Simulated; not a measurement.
# SnF2: a trial structure relaxed

Aim: relax SnF2 from this start, structure listed in a database for this formula (C2/c, No. 15), and see where it ends.

Method: DFT PBE, scalar-relativistic, plane waves, PAW.

**1. The system as given**

Symmetry: C2/c, No. 15, monoclinic system. Conventional cell: a = 13.087 Å, b = 4.877 Å, c = 13.734 Å, α = 90.00°, β = 108.89°, γ = 90.00°. Sn (site symmetry 1) has 5 F at 2.07 to 2.44 Å as nearest neighbours. Sn (site symmetry 1) has 3 F at 2.11 to 2.18 Å as nearest neighbours. F (site symmetry 1) is surrounded by 2 Sn at 2.18 to 2.29 Å. F (site symmetry 1) has 1 Sn at 2.11 Å as nearest neighbours. F (site symmetry 1) has 2 Sn at 2.07 to 2.35 Å as nearest neighbours. Around F (site symmetry 1) lie 2 Sn at 2.12 to 2.21 Å.

Coordinates:

```
Sn F
1.0
     6.54368   -2.43831    0.00000
     6.54368    2.43831    0.00000
    -4.44752    0.00000   12.99420
Sn F
8 16
Direct
  0.58557 0.64614 0.68577
  0.35386 0.41443 0.81423
  0.41443 0.35386 0.31423
  0.64614 0.58557 0.18577
  0.86905 0.87398 0.55768
  0.12602 0.13095 0.94232
  0.13095 0.12602 0.44232
  0.87398 0.86905 0.05768
  0.79656 0.13948 0.91717
  0.86052 0.20344 0.58283
  0.20344 0.86052 0.08283
  0.13948 0.79656 0.41717
  0.51771 0.83575 0.54215
  0.16425 0.48229 0.95785
  0.48229 0.16425 0.45785
  0.83575 0.51771 0.04215
  0.02380 0.49078 0.30613
  0.50922 0.97620 0.19387
  0.97620 0.50922 0.69387
  0.49078 0.02380 0.80613
  0.16746 0.60237 0.17969
  0.39763 0.83254 0.32031
  0.83254 0.39763 0.82031
  0.60237 0.16746 0.67969
```

**2. Quick check of gap, pressure and forces**

input.yaml reads:

```yaml
crystal:
  lattice:
    - [6.5436825133, -2.4383139591, 0.0]
    - [6.5436825133, 2.4383139591, 0.0]
    - [-4.447519912, 0.0, 12.9942009519]
  atoms:
    - { symbol: Sn, position: [0.58556722, 0.64613507, 0.6857704] }
    - { symbol: Sn, position: [0.35386493, 0.41443278, 0.8142296] }
    - { symbol: Sn, position: [0.41443278, 0.35386493, 0.3142296] }
    - { symbol: Sn, position: [0.64613507, 0.58556722, 0.1857704] }
    - { symbol: Sn, position: [0.86904833, 0.87397553, 0.55768124] }
    - { symbol: Sn, position: [0.12602447, 0.13095167, 0.94231876] }
    - { symbol: Sn, position: [0.13095167, 0.12602447, 0.44231876] }
    - { symbol: Sn, position: [0.87397553, 0.86904833, 0.05768124] }
    - { symbol: F, position: [0.79655523, 0.13948304, 0.91716628] }
    - { symbol: F, position: [0.86051696, 0.20344477, 0.58283372] }
    - { symbol: F, position: [0.20344477, 0.86051696, 0.08283372] }
    - { symbol: F, position: [0.13948304, 0.79655523, 0.41716628] }
    - { symbol: F, position: [0.51770624, 0.83575409, 0.54214503] }
    - { symbol: F, position: [0.16424591, 0.48229376, 0.95785497] }
    - { symbol: F, position: [0.48229376, 0.16424591, 0.45785497] }
    - { symbol: F, position: [0.83575409, 0.51770624, 0.04214503] }
    - { symbol: F, position: [0.02380289, 0.49077652, 0.30613445] }
    - { symbol: F, position: [0.50922348, 0.97619711, 0.19386555] }
    - { symbol: F, position: [0.97619711, 0.50922348, 0.69386555] }
    - { symbol: F, position: [0.49077652, 0.02380289, 0.80613445] }
    - { symbol: F, position: [0.16746404, 0.60236858, 0.17969031] }
    - { symbol: F, position: [0.39763142, 0.83253596, 0.32030969] }
    - { symbol: F, position: [0.83253596, 0.39763142, 0.82030969] }
    - { symbol: F, position: [0.60236858, 0.16746404, 0.67969031] }
basis:
  ecutwfc: 420
kpoints:
  mp_grid: { grid: [4, 4, 2] }
hamiltonian:
  xc: pbe
scf:
  occupations: { method: gaussian, width: 0.1 }
  lower_state_search: "off"
output:
  forces: true
  stress: true
  eigenvalues: true
```

Command:

```sh
$ dft run input.yaml --threads 4 --pin off --max-ram 10240MiB --backend cpu --events-out ev --progress --plain --runs-dir out
```

Output, shortened:

```text
Warning: RAYON_NUM_THREADS=4 ignored (pool sized by the plan → 4); use --threads N
[...]
Pseudopotentials: kind: paw
Pseudopotential: Sn, paw, valence charge 14, recommended cutoff 420 eV (normal), Sn.paw
Pseudopotential: F, paw, valence charge 7, recommended cutoff 420 eV (normal), F.paw
Functional definition: PBE
[...]
Crystal: 24 atoms, lattice volume = 414.659 Å³
Basis set: ecut = 420 eV, 8103 PW (Γ), exchange–correlation on 96×96×192 points (8 copies of the dense FFT grid, shifted against one another)
Bands: 136, of which v1, the nominal top of the filled ones, is band 112 counted from 1 (111 counted from 0)
Symmetry: 4 space group operations
Space group: C2/c (ITA 15), of the structure as read, at distance tolerance 7.5e-5 Å
[...]
E sigma→0 (E₀):  -61137.054461 eV
Fermi energy:    6.757011 eV
[...]
--- Forces (eV/Å), atoms counted from 1 ---
  atom   1  Sn    -0.17030120     0.21410999    -0.03999152
  atom   2  Sn     0.17030120     0.21410999     0.03999152
  atom   3  Sn     0.17030120    -0.21410999     0.03999152
  atom   4  Sn    -0.17030120    -0.21410999    -0.03999152
  atom   5  Sn    -0.07224853    -0.31074206     0.00300859
  atom   6  Sn     0.07224853    -0.31074206    -0.00300859
  atom   7  Sn     0.07224853     0.31074206    -0.00300859
  atom   8  Sn    -0.07224853     0.31074206     0.00300859
[...]
--- Stress (GPa, compression-positive) ---
        3.552710       0.000000       0.007020
        0.000000       3.357659       0.000000
        0.007020       0.000000       3.685773
  P = ⅓ Tr σ = 3.5320 GPa (35.320 kbar)
--- Band table (eV; the first three rows and the last of 14) ---
[...]
```

Run time: 6.4 s. Hardware: 4 threads of Intel Xeon 6975P-C (Granite Rapids), shared host; peak memory 1.7 GiB.

Read-out: pressure 3.5 GPa, largest force 0.32 eV/Å, gap on this mesh 3.08 eV. By this gap the next run takes a mesh of 6×6×2 and a smearing of 0.02 eV.

[end of part 1 of 3]
